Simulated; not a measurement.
# C₆H₁₉N₃OSi: single points with varied inputs, part 2 of 2

Gaussian basis; the settings change from run to run. Earlier steps stand in the parts before.

### Step 6. B97/aug-cc-pVTZ

Set apart from the defaults: high accuracy.

The input, in.yaml:

```yaml
crystal:
  periodic: [false, false, false]
  atoms:
    - {symbol: C, position_ang: [-2.021082, -1.965744, 0.535764]}
    - {symbol: N, position_ang: [-1.304831, -0.726226, 0.716503]}
    - {symbol: C, position_ang: [-1.268000, -0.287119, 2.086603]}
    - {symbol: Si, position_ang: [-0.292068, -0.111460, -0.520626]}
    - {symbol: O, position_ang: [-1.008568, -0.400569, -1.982683]}
    - {symbol: N, position_ang: [-0.076303, 1.555688, -0.172434]}
    - {symbol: C, position_ang: [1.166127, 2.251843, -0.383209]}
    - {symbol: C, position_ang: [-1.186816, 2.434578, 0.091445]}
    - {symbol: N, position_ang: [1.203877, -0.924855, -0.657804]}
    - {symbol: C, position_ang: [1.935314, -1.338101, 0.510616]}
    - {symbol: C, position_ang: [1.951183, -1.046515, -1.882889]}
    - {symbol: H, position_ang: [-2.037548, -2.244983, -0.518302]}
    - {symbol: H, position_ang: [-1.563921, -2.791286, 1.101271]}
    - {symbol: H, position_ang: [-3.060741, -1.871436, 0.877563]}
    - {symbol: H, position_ang: [-2.279618, -0.087883, 2.467261]}
    - {symbol: H, position_ang: [-0.818620, -1.042603, 2.749628]}
    - {symbol: H, position_ang: [-0.684471, 0.629697, 2.177553]}
    - {symbol: H, position_ang: [-1.672172, 0.235591, -2.250930]}
    - {symbol: H, position_ang: [1.121851, 2.930845, -1.247899]}
    - {symbol: H, position_ang: [1.974168, 1.540168, -0.555501]}
    - {symbol: H, position_ang: [1.431070, 2.859138, 0.493525]}
    - {symbol: H, position_ang: [-2.098639, 1.857598, 0.260646]}
    - {symbol: H, position_ang: [-1.009440, 3.045364, 0.987909]}
    - {symbol: H, position_ang: [-1.371891, 3.130821, -0.740855]}
    - {symbol: H, position_ang: [2.278931, -2.376866, 0.412870]}
    - {symbol: H, position_ang: [2.825590, -0.715533, 0.690317]}
    - {symbol: H, position_ang: [1.304222, -1.280814, 1.399665]}
    - {symbol: H, position_ang: [1.332505, -0.760283, -2.732972]}
    - {symbol: H, position_ang: [2.854860, -0.416663, -1.883500]}
    - {symbol: H, position_ang: [2.279332, -2.083192, -2.038233]}
basis:
  gaussian: {orbitals: aug-cc-pVTZ}
hamiltonian: {xc: {name: B97}}
accuracy: high
output: {forces: true}
```

The run is started by

```bash
> dft run in.yaml --threads 11 --pin off --events-out ev --progress --plain --max-ram 120832MiB --backend cuda --devices 0, --max-vram 75GiB
```

Standard output:

```text
Functional definition: B97
  name "B97"
  cite "Becke, J. Chem. Phys. 107, 8554 (1997) doi:10.1063/1.475007"
  parameter cx = 0.1943
  parameter cx0 = 0.8094
  parameter cx1 = 0.5073
  parameter cx2 = 0.7481
  parameter css0 = 0.1737
  parameter css1 = 2.3487
  parameter css2 = -2.4868
  parameter cos0 = 0.9454
  parameter cos1 = 0.7471
  parameter cos2 = -4.5961
  exchange = spin_sum(e_x_unif_s*poly(b97_u_x, cx0, cx1, cx2)) + cx*exact_x
  correlation = spin_sum(e_c_pw_same_spin*poly(b97_u_same, css0, css1, css2))
      + integral(e_c_pw_opposite_spin*poly(b97_u_opposite, cos0, cos1, cos2))
14055 factors; integrals over basis functions are off by at most 1.7e-8 eV
mean field evaluation 1: about -20896.9058 eV, gradient 1.2e2 eV
mean field evaluation 2: about -20773.5444 eV, gradient 2.4e2 eV
mean field evaluation 4: about -20928.4977 eV, gradient 1.4e1 eV
mean field evaluation 8: about -20928.8848 eV, gradient 3.9e-1 eV
mean field evaluation 16: about -20929.2839 eV, gradient 6.0e-4 eV
mean field -20929.28389173 eV, -769.1369966431 hartree, gradient 3.8e-8 eV, S^2 0.000000; 0 other end points of the search recorded, 0 dependent functions left out
the calculation of the forces begins
reference -20929.28389819 eV, -769.1369968802 hartree; 49, 49 occupied and 898, 898 virtual orbitals, 14055 factors
Total energy: -20929.28389819 eV, -769.1369968802 hartree
Atom 0 at    -2.021082    -1.965744     0.535764 Å, force    -0.177279    -0.284492    -0.063958 eV/Å
Atom 1 at    -1.304831    -0.726226     0.716503 Å, force    -0.085490     0.011960     0.005227 eV/Å
Atom 2 at    -1.268000    -0.287119     2.086603 Å, force     0.008478     0.115694     0.328243 eV/Å
Atom 3 at    -0.292068    -0.111460    -0.520626 Å, force     0.040676     0.028060     0.097240 eV/Å
Atom 4 at    -1.008568    -0.400569    -1.982683 Å, force    -0.230992    -0.052575    -0.441628 eV/Å
Atom 5 at    -0.076303     1.555688    -0.172434 Å, force     0.021904     0.038016     0.030831 eV/Å
Atom 6 at     1.166127     2.251843    -0.383209 Å, force     0.303899     0.154735    -0.046770 eV/Å
Atom 7 at    -1.186816     2.434578     0.091445 Å, force    -0.275507     0.203980     0.059759 eV/Å
Atom 8 at     1.203877    -0.924855    -0.657804 Å, force     0.004861    -0.090395    -0.015656 eV/Å
Atom 9 at     1.935314    -1.338101     0.510616 Å, force     0.160312    -0.112823     0.282938 eV/Å
Atom 10 at     1.951183    -1.046515    -1.882889 Å, force     0.158911    -0.039900    -0.307225 eV/Å
Atom 11 at    -2.037548    -2.244983    -0.518302 Å, force    -0.020228    -0.031009    -0.000960 eV/Å
Atom 12 at    -1.563921    -2.791286     1.101271 Å, force     0.002473    -0.043342     0.019401 eV/Å
Atom 13 at    -3.060741    -1.871436     0.877563 Å, force    -0.037733    -0.014220     0.006914 eV/Å
Atom 14 at    -2.279618    -0.087883     2.467261 Å, force    -0.030297     0.007868     0.027644 eV/Å
Atom 15 at    -0.818620    -1.042603     2.749628 Å, force     0.009226    -0.018596     0.038404 eV/Å
Atom 16 at    -0.684471     0.629697     2.177553 Å, force    -0.006422    -0.002333     0.043396 eV/Å
Atom 17 at    -1.672172     0.235591    -2.250930 Å, force    -0.031092    -0.002260    -0.041983 eV/Å
Atom 18 at     1.121851     2.930845    -1.247899 Å, force     0.011990     0.034091    -0.029891 eV/Å
Atom 19 at     1.974168     1.540168    -0.555501 Å, force     0.026342     0.034946    -0.000346 eV/Å
Atom 20 at     1.431070     2.859138     0.493525 Å, force     0.021566     0.029220     0.022224 eV/Å
Atom 21 at    -2.098639     1.857598     0.260646 Å, force    -0.025615     0.030116    -0.001971 eV/Å
Atom 22 at    -1.009440     3.045364     0.987909 Å, force    -0.005001     0.031095     0.026809 eV/Å
Atom 23 at    -1.371891     3.130821    -0.740855 Å, force    -0.017998     0.031097    -0.024420 eV/Å
Atom 24 at     2.278931    -2.376866     0.412870 Å, force     0.022159    -0.033417     0.010601 eV/Å
Atom 25 at     2.825590    -0.715533     0.690317 Å, force     0.041685     0.011487     0.017266 eV/Å
Atom 26 at     1.304222    -1.280814     1.399665 Å, force     0.028626    -0.015282     0.020778 eV/Å
Atom 27 at     1.332505    -0.760283    -2.732972 Å, force     0.022732    -0.004559    -0.029229 eV/Å
Atom 28 at     2.854860    -0.416663    -1.883500 Å, force     0.039039     0.013229    -0.013819 eV/Å
Atom 29 at     2.279332    -2.083192    -2.038233 Å, force     0.018774    -0.030391    -0.019822 eV/Å
Dipole moment:    -0.058540     0.213003     0.117005 e Å
```

Run time: 28 s. Hardware: 1 × H100 with 11 threads of AMD EPYC 7R13, shared host; peak host memory 4.6 GiB.

Largest force 0.501 eV/Å, dipole 1.20 D.

### Step 7. LC-wPBE/6-31++G**

This run has unrestricted orbitals.

in.yaml: that of step 6 with these lines changed.

```diff
@@ -34,5 +34,4 @@
 basis:
-  gaussian: {orbitals: aug-cc-pVTZ}
-hamiltonian: {xc: {name: B97}}
-accuracy: high
-output: {forces: true}
+  gaussian: {orbitals: "6-31++G**"}
+magnetization: {spin_polarized: true, initial_magnetization: 0}
+hamiltonian: {xc: {name: LC-wPBE}}
```

Same command.

Standard output:

```text
Functional definition: LC-wPBE
  name "LC-wPBE"
  cite "Vydrov & Scuseria, J. Chem. Phys. 125, 234109 (2006) doi:10.1063/1.2409292"
  cite "Heyd & Scuseria, J. Chem. Phys. 120, 7274 (2004) doi:10.1063/1.1668634"
  cite "Ernzerhof & Perdew, J. Chem. Phys. 109, 3313 (1998) doi:10.1063/1.476928"
  cite "Perdew, Burke & Ernzerhof, Phys. Rev. Lett. 77, 3865 (1996) doi:10.1103/PhysRevLett.77.3865"
  parent pbe
  parameter omega = 0.4/bohr
  exchange = pbe_x_sr(omega) + exact_x_lr(omega)
  correlation = pbe_c
3337 factors; their error is unknown
1212 factors; integrals over basis functions are off by at most 1.2e-5 eV
mean field evaluation 1: about -20904.4754 eV, gradient 6.1e1 eV
mean field evaluation 2: about -20909.9980 eV, gradient 5.1e1 eV
mean field evaluation 4: about -20920.1450 eV, gradient 2.2e0 eV
mean field evaluation 8: about -20920.1731 eV, gradient 1.8e-1 eV
mean field evaluation 16: about -20919.9983 eV, gradient 3.6e-4 eV
mean field -20919.99829900 eV, -768.7957574043 hartree, gradient 3.5e-5 eV, S^2 0.000000; 0 other end points of the search recorded, 0 dependent functions left out
reference -20919.99829903 eV, -768.7957574050 hartree; 49, 49 occupied and 278, 278 virtual orbitals, 3337 factors
Total energy: -20919.99829903 eV, -768.7957574050 hartree
```

It took 2.2 s on 1 × H100 with 11 threads of AMD EPYC 7R13, shared host; peak host memory 1.1 GiB.

⟨S²⟩ 0.000.

### Step 8. wB97X/def2-TZVP

Options: density fitting with cc-pVTZ-jkfit.

in.yaml: that of step 7 with these lines changed.

```diff
@@ -34,4 +34,3 @@
 basis:
-  gaussian: {orbitals: "6-31++G**"}
-magnetization: {spin_polarized: true, initial_magnetization: 0}
-hamiltonian: {xc: {name: LC-wPBE}}
+  gaussian: {orbitals: def2-TZVP, fitting: {mean_field: cc-pVTZ-jkfit}}
+hamiltonian: {xc: {name: wB97X}}
```

Launched as before.

Standard output:

```text
Functional definition: wB97X
  name "wB97X"
  cite "Chai & Head-Gordon, J. Chem. Phys. 128, 084106 (2008) doi:10.1063/1.2834918"
  cite "Becke, J. Chem. Phys. 107, 8554 (1997) doi:10.1063/1.475007"
  parameter omega = 0.3/bohr
  parameter cx = 0.157706
  parameter cx1 = 0.726479
  parameter cx2 = 1.04760
  parameter cx3 = -5.70635
  parameter cx4 = 13.2794
  parameter css1 = -4.33879
  parameter css2 = 18.2308
  parameter css3 = -31.7430
  parameter css4 = 17.2901
  parameter cos1 = 2.37031
  parameter cos2 = -11.3995
  parameter cos3 = 6.58405
  parameter cos4 = -3.78132
  # The coefficients of nought are those of the uniform gas.
  exchange = spin_sum(e_x_unif_sr(omega)*poly(b97_u_x, 1 - cx, cx1, cx2, cx3, cx4)) + cx*exact_x_sr(omega)
      + exact_x_lr(omega)
  correlation = spin_sum(e_c_pw_same_spin*poly(b97_u_same, 1, css1, css2, css3, css4))
      + integral(e_c_pw_opposite_spin*poly(b97_u_opposite, 1, cos1, cos2, cos3, cos4))
1481 factors; integrals over basis functions are off by at most 6.7e-1 eV
1481 factors; integrals over basis functions are off by at most 3.8e-7 eV
mean field evaluation 1: about -20918.2130 eV, gradient 8.3e1 eV
mean field evaluation 2: about -20922.0001 eV, gradient 7.4e1 eV
mean field evaluation 4: about -20931.8705 eV, gradient 3.0e0 eV
mean field evaluation 8: about -20931.8865 eV, gradient 2.8e-1 eV
mean field evaluation 16: about -20931.8866 eV, gradient 5.5e-5 eV
mean field -20931.88659866 eV, -769.2326443584 hartree, gradient 2.5e-5 eV, S^2 0.000000; 0 other end points of the search recorded, 0 dependent functions left out
reference -20931.88654752 eV, -769.2326424792 hartree; 49, 49 occupied and 412, 412 virtual orbitals, 1481 factors
Total energy: -20931.88654752 eV, -769.2326424792 hartree
```

Wall time 2.1 s (1 × H100 with 11 threads of AMD EPYC 7R13, shared host); peak host memory 0.99 GiB.

### Step 9. r2SCAN50/def2-mTZVP

Options: atoms shaken by 0.15 Å, D4 dispersion.

The input, in.yaml:

```yaml
crystal:
  periodic: [false, false, false]
  atoms:
    - {symbol: C, position_ang: [-1.964531, -1.971515, 0.535340]}
    - {symbol: N, position_ang: [-1.145217, -1.025250, 0.632385]}
    - {symbol: C, position_ang: [-1.081892, -0.080909, 2.366618]}
    - {symbol: Si, position_ang: [-0.416987, -0.105457, -0.516820]}
    - {symbol: O, position_ang: [-1.273820, -0.444704, -1.964637]}
    - {symbol: N, position_ang: [-0.060213, 1.471220, -0.333365]}
    - {symbol: C, position_ang: [1.334926, 2.373550, -0.412549]}
    - {symbol: C, position_ang: [-1.453169, 2.340985, -0.234079]}
    - {symbol: N, position_ang: [1.209906, -0.856435, -0.485202]}
    - {symbol: C, position_ang: [1.758714, -1.165018, 0.381620]}
    - {symbol: C, position_ang: [1.735280, -1.128951, -2.034140]}
    - {symbol: H, position_ang: [-2.056210, -2.426679, -0.419288]}
    - {symbol: H, position_ang: [-1.482433, -2.889873, 1.249625]}
    - {symbol: H, position_ang: [-2.869833, -1.721639, 0.776797]}
    - {symbol: H, position_ang: [-2.305532, 0.026899, 2.382507]}
    - {symbol: H, position_ang: [-1.101982, -0.874889, 2.748514]}
    - {symbol: H, position_ang: [-0.602764, 0.567402, 2.183926]}
    - {symbol: H, position_ang: [-1.792118, 0.327776, -2.253518]}
    - {symbol: H, position_ang: [1.232058, 2.966808, -1.068516]}
    - {symbol: H, position_ang: [2.093674, 1.724084, -0.772954]}
    - {symbol: H, position_ang: [1.363154, 2.713712, 0.480982]}
    - {symbol: H, position_ang: [-2.149581, 1.594017, 0.507310]}
    - {symbol: H, position_ang: [-0.942855, 2.695204, 1.011331]}
    - {symbol: H, position_ang: [-1.294338, 3.060832, -0.823944]}
    - {symbol: H, position_ang: [2.316684, -2.389562, 0.391570]}
    - {symbol: H, position_ang: [2.803448, -0.647259, 0.636062]}
    - {symbol: H, position_ang: [1.239923, -1.265188, 1.473329]}
    - {symbol: H, position_ang: [1.341611, -0.979487, -2.705346]}
    - {symbol: H, position_ang: [2.782997, -0.536816, -1.800856]}
    - {symbol: H, position_ang: [2.292333, -2.029279, -2.044584]}
basis:
  gaussian: {orbitals: def2-mTZVP}
hamiltonian: {xc: {name: r2SCAN50}, dispersion: d4}
```

The command is unchanged.

Standard output:

```text
Functional definition: r2SCAN50
  name "r2SCAN50"
  cite "Bursch, Neugebauer, Ehlert & Grimme, J. Chem. Phys. 156, 134105 (2022) doi:10.1063/5.0086040"
  cite "Furness, Kaplan, Ning, Perdew & Sun, J. Phys. Chem. Lett. 11, 8208 (2020) doi:10.1021/acs.jpclett.0c02405"
  cite "Furness, Kaplan, Ning, Perdew & Sun, J. Phys. Chem. Lett. 11, 9248 (2020) doi:10.1021/acs.jpclett.0c03077"
  parent r2scan
  parameter a = 0.5
  parameter k0 = 0.174
  parameter k1 = 0.065
  parameter a1 = 4.9479
  exchange = (1 - a)*r2scan_x(k0 = k0, k1 = k1, a1 = a1) + a*exact_x
  correlation = r2scan_c
3045 factors; their error is unknown
mean field evaluation 1: about -20879.9874 eV, gradient 9.4e1 eV
mean field evaluation 2: about -20879.3563 eV, gradient 9.4e1 eV
mean field evaluation 4: about -20898.4965 eV, gradient 5.4e0 eV
mean field evaluation 8: about -20898.5652 eV, gradient 4.0e-1 eV
mean field evaluation 16: about -20898.6712 eV, gradient 2.3e-3 eV
mean field -20898.67118631 eV, -768.0120004689 hartree, gradient 7.0e-5 eV, S^2 0.000000; 0 other end points of the search recorded, 0 dependent functions left out
reference -20898.67119711 eV, -768.0120008659 hartree; 49, 49 occupied and 225, 225 virtual orbitals, 3045 factors
Total energy: -20899.01751698 eV, -768.0247278862 hartree
```

Run time: 1.6 s. Hardware: 1 × H100 with 11 threads of AMD EPYC 7R13, shared host; peak host memory 0.99 GiB.

### Step 10. RPBE/cc-pVTZ

The input, in.yaml:

```yaml
crystal:
  periodic: [false, false, false]
  atoms:
    - {symbol: C, position_ang: [-2.021082, -1.965744, 0.535764]}
    - {symbol: N, position_ang: [-1.304831, -0.726226, 0.716503]}
    - {symbol: C, position_ang: [-1.268000, -0.287119, 2.086603]}
    - {symbol: Si, position_ang: [-0.292068, -0.111460, -0.520626]}
    - {symbol: O, position_ang: [-1.008568, -0.400569, -1.982683]}
    - {symbol: N, position_ang: [-0.076303, 1.555688, -0.172434]}
    - {symbol: C, position_ang: [1.166127, 2.251843, -0.383209]}
    - {symbol: C, position_ang: [-1.186816, 2.434578, 0.091445]}
    - {symbol: N, position_ang: [1.203877, -0.924855, -0.657804]}
    - {symbol: C, position_ang: [1.935314, -1.338101, 0.510616]}
    - {symbol: C, position_ang: [1.951183, -1.046515, -1.882889]}
    - {symbol: H, position_ang: [-2.037548, -2.244983, -0.518302]}
    - {symbol: H, position_ang: [-1.563921, -2.791286, 1.101271]}
    - {symbol: H, position_ang: [-3.060741, -1.871436, 0.877563]}
    - {symbol: H, position_ang: [-2.279618, -0.087883, 2.467261]}
    - {symbol: H, position_ang: [-0.818620, -1.042603, 2.749628]}
    - {symbol: H, position_ang: [-0.684471, 0.629697, 2.177553]}
    - {symbol: H, position_ang: [-1.672172, 0.235591, -2.250930]}
    - {symbol: H, position_ang: [1.121851, 2.930845, -1.247899]}
    - {symbol: H, position_ang: [1.974168, 1.540168, -0.555501]}
    - {symbol: H, position_ang: [1.431070, 2.859138, 0.493525]}
    - {symbol: H, position_ang: [-2.098639, 1.857598, 0.260646]}
    - {symbol: H, position_ang: [-1.009440, 3.045364, 0.987909]}
    - {symbol: H, position_ang: [-1.371891, 3.130821, -0.740855]}
    - {symbol: H, position_ang: [2.278931, -2.376866, 0.412870]}
    - {symbol: H, position_ang: [2.825590, -0.715533, 0.690317]}
    - {symbol: H, position_ang: [1.304222, -1.280814, 1.399665]}
    - {symbol: H, position_ang: [1.332505, -0.760283, -2.732972]}
    - {symbol: H, position_ang: [2.854860, -0.416663, -1.883500]}
    - {symbol: H, position_ang: [2.279332, -2.083192, -2.038233]}
basis:
  gaussian: {orbitals: cc-pVTZ}
hamiltonian: {xc: {name: RPBE}}
output: {forces: true}
```

The command is unchanged.

Standard output:

```text
Functional definition: RPBE
  name "RPBE"
  cite "Hammer, Hansen & Nørskov, Phys. Rev. B 59, 7413 (1999) doi:10.1103/PhysRevB.59.7413"
  cite "Perdew, Burke & Ernzerhof, Phys. Rev. Lett. 77, 3865 (1996) doi:10.1103/PhysRevLett.77.3865"
  parameter kappa = 0.804
  parameter beta = 0.06672455060314922
  exchange = rpbe_x(kappa = kappa, mu = beta*pi^2/3)
  correlation = pbe_c(beta = beta)
3091 factors; their error is unknown
mean field evaluation 1: about -20898.0251 eV, gradient 1.3e2 eV
mean field evaluation 2: about -20793.0947 eV, gradient 2.4e2 eV
mean field evaluation 4: about -20932.8444 eV, gradient 2.0e1 eV
mean field evaluation 8: about -20933.5684 eV, gradient 4.6e-1 eV
mean field evaluation 16: about -20933.4793 eV, gradient 7.1e-3 eV
mean field -20933.47931281 eV, -769.2911755240 hartree, gradient 2.3e-5 eV, S^2 0.000000; 0 other end points of the search recorded, 0 dependent functions left out
the calculation of the forces begins
reference -20933.47938259 eV, -769.2911780883 hartree; 49, 49 occupied and 551, 551 virtual orbitals, 3091 factors
Total energy: -20933.47938259 eV, -769.2911780883 hartree
Atom 0 at    -2.021082    -1.965744     0.535764 Å, force    -0.184364    -0.305459    -0.072905 eV/Å
Atom 1 at    -1.304831    -0.726226     0.716503 Å, force    -0.203940     0.011553     0.113532 eV/Å
Atom 2 at    -1.268000    -0.287119     2.086603 Å, force     0.004338     0.113574     0.361304 eV/Å
Atom 3 at    -0.292068    -0.111460    -0.520626 Å, force     0.030035     0.104774     0.127617 eV/Å
Atom 4 at    -1.008568    -0.400569    -1.982683 Å, force    -0.144435    -0.496007    -0.835304 eV/Å
Atom 5 at    -0.076303     1.555688    -0.172434 Å, force     0.056217     0.162565     0.134829 eV/Å
Atom 6 at     1.166127     2.251843    -0.383209 Å, force     0.321839     0.149762    -0.044480 eV/Å
Atom 7 at    -1.186816     2.434578     0.091445 Å, force    -0.298254     0.225459     0.051992 eV/Å
Atom 8 at     1.203877    -0.924855    -0.657804 Å, force     0.100732    -0.192805    -0.055522 eV/Å
Atom 9 at     1.935314    -1.338101     0.510616 Å, force     0.157784    -0.120056     0.307201 eV/Å
Atom 10 at     1.951183    -1.046515    -1.882889 Å, force     0.177524    -0.041658    -0.334014 eV/Å
Atom 11 at    -2.037548    -2.244983    -0.518302 Å, force    -0.031347    -0.089992    -0.217391 eV/Å
Atom 12 at    -1.563921    -2.791286     1.101271 Å, force     0.081074    -0.245410     0.138280 eV/Å
Atom 13 at    -3.060741    -1.871436     0.877563 Å, force    -0.275368    -0.015658     0.081094 eV/Å
Atom 14 at    -2.279618    -0.087883     2.467261 Å, force    -0.247728     0.058028     0.137735 eV/Å
Atom 15 at    -0.818620    -1.042603     2.749628 Å, force     0.098137    -0.168322     0.210568 eV/Å
Atom 16 at    -0.684471     0.629697     2.177553 Å, force     0.114590     0.173974     0.072187 eV/Å
Atom 17 at    -1.672172     0.235591    -2.250930 Å, force    -0.323431     0.299859    -0.135700 eV/Å
Atom 18 at     1.121851     2.930845    -1.247899 Å, force     0.026611     0.198290    -0.220523 eV/Å
Atom 19 at     1.974168     1.540168    -0.555501 Å, force     0.186626    -0.090281    -0.033227 eV/Å
Atom 20 at     1.431070     2.859138     0.493525 Å, force     0.102065     0.178886     0.208064 eV/Å
Atom 21 at    -2.098639     1.857598     0.260646 Å, force    -0.214737    -0.078707     0.025600 eV/Å
Atom 22 at    -1.009440     3.045364     0.987909 Å, force     0.010468     0.183289     0.220912 eV/Å
Atom 23 at    -1.371891     3.130821    -0.740855 Å, force    -0.077799     0.202476    -0.199170 eV/Å
Atom 24 at     2.278931    -2.376866     0.412870 Å, force     0.111788    -0.267302     0.008941 eV/Å
Atom 25 at     2.825590    -0.715533     0.690317 Å, force     0.247161     0.129553     0.080280 eV/Å
Atom 26 at     1.304222    -1.280814     1.399665 Å, force    -0.079313    -0.010109     0.195923 eV/Å
Atom 27 at     1.332505    -0.760283    -2.732972 Å, force    -0.099098     0.051566    -0.208405 eV/Å
Atom 28 at     2.854860    -0.416663    -1.883500 Å, force     0.247576     0.137180    -0.045455 eV/Å
Atom 29 at     2.279332    -2.083192    -2.038233 Å, force     0.105247    -0.259022    -0.073964 eV/Å
Dipole moment:    -0.071037     0.198645     0.091123 e Å
```

Wall time 2.3 s (1 × H100 with 11 threads of AMD EPYC 7R13, shared host); peak host memory 1.2 GiB.

Largest force 0.982 eV/Å, dipole 1.10 D.

### Step 11. The runs in one table

```csv
level,charge,multiplicity,geometry,functions,energy (eV),time
r2SCAN50/def2-mTZVPP,0,1,relaxed,332,-20923.435,1.8 s
RPBE/x2c-TZVPPall,0,1,shaken,618,-20933.713,2.5 s
RPBE/aug-cc-pVDZ,0,1,shaken,428,-20899.940,2.5 s
wB97X/cc-pVTZ,0,1,shaken,600,-20925.225,3.4 s
B97/aug-cc-pVTZ,0,1,relaxed,947,-20929.284,28 s
LC-wPBE/6-31++G**,0,1,relaxed,327,-20919.998,2.2 s
wB97X/def2-TZVP,0,1,relaxed,461,-20931.887,2.1 s
r2SCAN50/def2-mTZVP,0,1,shaken,274,-20899.018,1.6 s
RPBE/cc-pVTZ,0,1,relaxed,600,-20933.479,2.3 s
```

### Step 12. Summary of results

What follows sums up all 2 parts.

```
                                         quantity                       value
                                             runs                           9
                                         quickest  r2SCAN50/def2-mTZVP, 1.6 s
                                          slowest       B97/aug-cc-pVTZ, 28 s
spread of total energies, same state and geometry                     13.5 eV
                  dipole, same state and geometry              1.10 to 1.20 D
```

In words: Run time spans a factor of 17, from r2SCAN50/def2-mTZVP to B97/aug-cc-pVTZ. The jobs differ in tasks and options as well as level. The totals spread over 13 eV; they can't be compared across methods or bases. At the PBE0-D4/def2-TZVP geometry and in the same state, runs without warnings or point charges leave forces up to 0.98 eV/Å (RPBE/cc-pVTZ), against 42.7 eV/Å where the atoms were moved.
